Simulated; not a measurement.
# SrSO4: single points about a listed cell, part 2 of 2

How do energy, forces, pressure and gap of SrSO4 change under moves of single atoms, random distortions, further strains and shifts, distortions that keep the symmetry, other functionals? Each case is one self-consistent run.

DFT PBE, scalar-relativistic, plane waves, PAW.

## Step 6: A distortion of lower symmetry

What differs from the listed cell: strain xx, yy, zz, yz, xz, xy = +4.6, -1.4, -1.4, +0.0, +0.0, +0.0 %; atoms moved by 0.03 Å root mean square, at most 0.04 Å.

input.yaml reads:

```yaml
crystal:
  lattice:
    - [0.0, 3.5599324346, 3.5599324346]
    - [3.7766271146, 0.0, 3.5599324346]
    - [3.7766271146, 3.5599324346, 0.0]
  atoms:
    - { symbol: Sr, position: [0.5, 0.5, 0.5] }
    - { symbol: S, position: [0.0, 0.0, 0.0] }
    - { symbol: O, position: [0.8777978145, 0.880866132, 0.8893732978] }
    - { symbol: O, position: [0.3519627558, 0.8893732978, 0.880866132] }
    - { symbol: O, position: [0.880866132, 0.3519627558, 0.8777978145] }
    - { symbol: O, position: [0.8893732978, 0.8777978145, 0.3519627558] }
basis:
  ecutwfc: 420
kpoints:
  mp_grid: { grid: [6, 6, 6] }
hamiltonian:
  xc: pbe
scf:
  occupations: { method: gaussian, width: 0.02 }
output:
  forces: true
  stress: true
  eigenvalues: true
```

Output, shortened:

```text
Warning: RAYON_NUM_THREADS=1 ignored (pool sized by the plan → 1); use --threads N
[...]
Pseudopotentials: kind: paw
Pseudopotential: Sr, paw, valence charge 10, recommended cutoff 420 eV (normal), Sr.paw
Pseudopotential: S, paw, valence charge 6, recommended cutoff 420 eV (normal), S.paw
Pseudopotential: O, paw, valence charge 6, recommended cutoff 420 eV (normal), O.paw
Functional definition: PBE
[...]
Crystal: 6 atoms, lattice volume = 95.723 Å³
Basis set: ecut = 420 eV, 1897 PW (Γ), exchange–correlation on 72×72×72 points (8 copies of the dense FFT grid, shifted against one another)
Bands: 26, of which v1, the nominal top of the filled ones, is band 20 counted from 1 (19 counted from 0)
Symmetry: 4 space group operations
Space group: I-4 (ITA 82), of the structure as read, at distance tolerance 4.6e-5 Å
k-points: 36 of 216 (time reversal used)
[...]
SCF iter   1: F=—  HF=-6717.989773 eV  |F-HF|=—  |Δ(HF+E_count)|=         —  Δρ=2.55e-3  dr2=9.98e-3  ethr=1.77e-3  ⟨swp⟩=7.3  Hψ=5724  notcnv=0
[...]
SCF iter   7: F=-6717.992798 eV  HF=-6717.992798 eV  |F-HF|=1.34e-8  |Δ(HF+E_count)|=   4.24e-7  Δρ=2.19e-6  dr2=3.17e-9  ethr=2.23e-10  ⟨swp⟩=3.2  Hψ=3929  notcnv=0
[...]
SCF converged after 7 iterations
Free energy (F): -6717.992798 eV
[...]
E sigma→0 (E₀):  -6717.992798 eV
Fermi energy:    6.218374 eV
[...]
--- Forces (eV/Å), atoms counted from 1 ---
  atom   1  Sr     0.00000000     0.00000000     0.00000000
  atom   2  S      0.00000000    -0.00000000    -0.00000000
  atom   3  O     -0.37128567    -0.63965069    -0.73357332
  atom   4  O     -0.37128567     0.63965069     0.73357332
  atom   5  O      0.37128567    -0.73357332     0.63965069
  atom   6  O      0.37128567     0.73357332    -0.63965069
[...]
--- Stress (GPa, compression-positive) ---
        1.036916       0.000000       0.000000
        0.000000       3.116235      -0.000000
        0.000000       0.000000       3.116235
  P = ⅓ Tr σ = 2.4231 GPa (24.231 kbar)
--- Band table (eV; the first three rows and the last of 36) ---
[... band rows left out ...]
[...]
```

It took 8.1 s on 1 thread of an Arm CPU, shared host; peak memory 0.34 GiB.

## Step 7: A distortion that keeps the symmetry

Against the listed cell: strain xx, yy, zz, yz, xz, xy = +2.9, +2.9, +2.9, +0.0, +0.0, +0.0 %; atoms moved by 0.03 Å root mean square, at most 0.04 Å.

input.yaml reads:

```yaml
crystal:
  lattice:
    - [0.0, 3.7161692989, 3.7161692989]
    - [3.7161692989, 0.0, 3.7161692989]
    - [3.7161692989, 3.7161692989, 0.0]
  atoms:
    - { symbol: Sr, position: [0.5, 0.5, 0.5] }
    - { symbol: S, position: [0.0, 0.0, 0.0] }
    - { symbol: O, position: [0.8839938331, 0.8839938331, 0.8839938331] }
    - { symbol: O, position: [0.3480185008, 0.8839938331, 0.8839938331] }
    - { symbol: O, position: [0.8839938331, 0.3480185008, 0.8839938331] }
    - { symbol: O, position: [0.8839938331, 0.8839938331, 0.3480185008] }
basis:
  ecutwfc: 420
kpoints:
  mp_grid: { grid: [6, 6, 6] }
hamiltonian:
  xc: pbe
scf:
  occupations: { method: gaussian, width: 0.02 }
output:
  forces: true
  stress: true
  eigenvalues: true
```

Output, shortened:

```text
Warning: RAYON_NUM_THREADS=1 ignored (pool sized by the plan → 1); use --threads N
[...]
Pseudopotentials: kind: paw
Pseudopotential: Sr, paw, valence charge 10, recommended cutoff 420 eV (normal), Sr.paw
Pseudopotential: S, paw, valence charge 6, recommended cutoff 420 eV (normal), S.paw
Pseudopotential: O, paw, valence charge 6, recommended cutoff 420 eV (normal), O.paw
Functional definition: PBE
[...]
Crystal: 6 atoms, lattice volume = 102.640 Å³
Basis set: ecut = 420 eV, 1989 PW (Γ), exchange–correlation on 72×72×72 points (8 copies of the dense FFT grid, shifted against one another)
Bands: 26, of which v1, the nominal top of the filled ones, is band 20 counted from 1 (19 counted from 0)
Symmetry: 24 space group operations
Space group: F-43m (ITA 216), of the structure as read, at distance tolerance 4.7e-5 Å
k-points: 16 of 216 (time reversal used)
[...]
SCF iter   7: F=-6717.953812 eV  HF=-6717.953812 eV  |F-HF|=1.62e-8  |Δ(HF+E_count)|=   4.55e-7  Δρ=2.02e-6  dr2=2.93e-9  ethr=1.97e-10  ⟨swp⟩=3.4  Hψ=1639  notcnv=0
[...]
SCF converged after 7 iterations
Free energy (F): -6717.953812 eV
[...]
E sigma→0 (E₀):  -6717.953812 eV
Fermi energy:    5.472012 eV
[...]
--- Forces (eV/Å), atoms counted from 1 ---
  atom   1  Sr     0.00000000    -0.00000000    -0.00000000
  atom   2  S     -0.00000000     0.00000000     0.00000000
  atom   3  O     -0.16614631    -0.16614631    -0.16614631
  atom   4  O     -0.16614631     0.16614631     0.16614631
  atom   5  O      0.16614631    -0.16614631     0.16614631
  atom   6  O      0.16614631     0.16614631    -0.16614631
[...]
--- Stress (GPa, compression-positive) ---
       -2.321196      -0.000000      -0.000000
       -0.000000      -2.321196       0.000000
       -0.000000       0.000000      -2.321196
  P = ⅓ Tr σ = -2.3212 GPa (-23.212 kbar)
--- Band table (eV; the first three rows and the last of 16) ---
[... band rows left out ...]
[...]
```

It took 3.7 s on 1 thread of an Arm CPU, shared host; peak memory 0.31 GiB.

## Step 8: Another functional, on a distorted cell: r2SCAN

What differs from the listed cell: strain xx, yy, zz, yz, xz, xy = -2.5, -2.5, -2.5, +0.0, +0.0, +0.0 %; atoms moved by 0.25 Å root mean square, at most 0.31 Å.

input.yaml reads:

```yaml
crystal:
  lattice:
    - [0.0, 3.5226970654, 3.5226970654]
    - [3.5226970654, 0.0, 3.5226970654]
    - [3.5226970654, 3.5226970654, 0.0]
  atoms:
    - { symbol: Sr, position: [0.5, 0.5, 0.5] }
    - { symbol: S, position: [0.0, 0.0, 0.0] }
    - { symbol: O, position: [0.8565833911, 0.8565833911, 0.8565833911] }
    - { symbol: O, position: [0.4302498268, 0.8565833911, 0.8565833911] }
    - { symbol: O, position: [0.8565833911, 0.4302498268, 0.8565833911] }
    - { symbol: O, position: [0.8565833911, 0.8565833911, 0.4302498268] }
basis:
  ecutwfc: 500
kpoints:
  mp_grid: { grid: [6, 6, 6] }
hamiltonian:
  xc: r2scan
scf:
  occupations: { method: gaussian, width: 0.02 }
output:
  forces: true
  stress: true
  eigenvalues: true
  populations: true
```

Output, shortened:

```text
Warning: RAYON_NUM_THREADS=1 ignored (pool sized by the plan → 1); use --threads N
[...]
Pseudopotentials: kind: paw
Pseudopotential: Sr, paw, valence charge 10, recommended cutoff 500 eV (meta_gga), Sr.paw
Pseudopotential: S, paw, valence charge 6, recommended cutoff 500 eV (meta_gga), S.paw
Pseudopotential: O, paw, valence charge 6, recommended cutoff 500 eV (meta_gga), O.paw
Functional definition: r2SCAN
[...]
Crystal: 6 atoms, lattice volume = 87.429 Å³
Basis set: ecut = 500 eV, 2229 PW (Γ), exchange–correlation on 160×160×160 points (64 copies of the dense FFT grid, shifted against one another)
Bands: 26, of which v1, the nominal top of the filled ones, is band 20 counted from 1 (19 counted from 0)
Symmetry: 24 space group operations
Space group: F-43m (ITA 216), of the structure as read, at distance tolerance 4.4e-5 Å
k-points: 16 of 216 (time reversal used)
[...]
Free energy (F): -6731.574402 eV
[...]
E sigma→0 (E₀):  -6731.574402 eV
Fermi energy:    6.184890 eV
[...]
--- Forces (eV/Å), atoms counted from 1 ---
  atom   1  Sr     0.00000000    -0.00000000    -0.00000000
  atom   2  S     -0.00000000     0.00000000    -0.00000000
  atom   3  O      5.33669788     5.33669788     5.33669788
  atom   4  O      5.33669788    -5.33669788    -5.33669788
  atom   5  O     -5.33669788     5.33669788    -5.33669788
  atom   6  O     -5.33669788    -5.33669788     5.33669788
[...]
--- Stress (GPa, compression-positive) ---
      -10.991193       0.000000      -0.000000
       -0.000000     -10.991193       0.000000
       -0.000000       0.000000     -10.991193
  P = ⅓ Tr σ = -10.9912 GPa (-109.912 kbar)
--- Band table (eV; the first three rows and the last of 16) ---
[... band rows left out ...]
[...]
--- Löwdin populations: 6 sites ---
  site symbol       q [e]
     0     Sr      8.2314
     1      S      4.3433
     2      O      6.7170
     3      O      6.7170
     4      O      6.7170
     5      O      6.7170
  spilling = 0.013933 (of n_electrons = 40.000000)
```

Wall time 8.4 s (1 thread of an Arm CPU, shared host); peak memory 0.56 GiB.

By site:

```csv
atom,Löwdin electrons
Sr1,8.23
S2,4.34
O3,6.72
O4,6.72
O5,6.72
O6,6.72
```

The Löwdin counts miss 0.56 of the 40 electrons, which the atomic orbitals do not span, so they are no charges.

## Step 9: Summary of results

This closing draws on all 2 parts.

```
step                                             case  energy (meV/atom)  pressure (GPa)  largest force (eV/Å)  gap on the mesh (eV)
                             listed cell, run earlier                  0             0.8                  0.21                  3.91
   2                   a distortion of lower symmetry              +72.0             5.5                  3.44                  3.45
   3                          a single atom displaced             +165.8            -3.2                  5.47                  3.43
   4           random moves and strain, cell strained             +219.0            -5.7                  9.25                  2.97
   5                   a distortion of lower symmetry              +92.6            -1.6                  1.89                  3.40
   6                   a distortion of lower symmetry               +7.8             2.4                  1.04                  3.86
   7             a distortion that keeps the symmetry              +14.3            -2.3                  0.29                  3.72
   8  another functional, on a distorted cell: r2SCAN                n/a           -11.0                  9.24                  1.14
```

Energies are counted from the listed cell, with the smearing taken to zero. Other atoms or functionals have another zero of energy (n/a). 

**Reading.** The listed cell carries 0.8 GPa and forces up to 0.21 eV/Å at this level, so it is not this functional's equilibrium. No comparable point lies below the listed cell. The costliest is step 4, at 219 meV/atom. Among the distorted cells of the listed formula and level the largest force, 9.25 eV/Å, acts on S2 in step 4. Among the distorted cells of the listed formula and level the gap runs from 2.97 eV to 3.86 eV.

These are semilocal Kohn-Sham gaps, which aren't the measured quantity. Such gaps usually fall short of the measured ones.
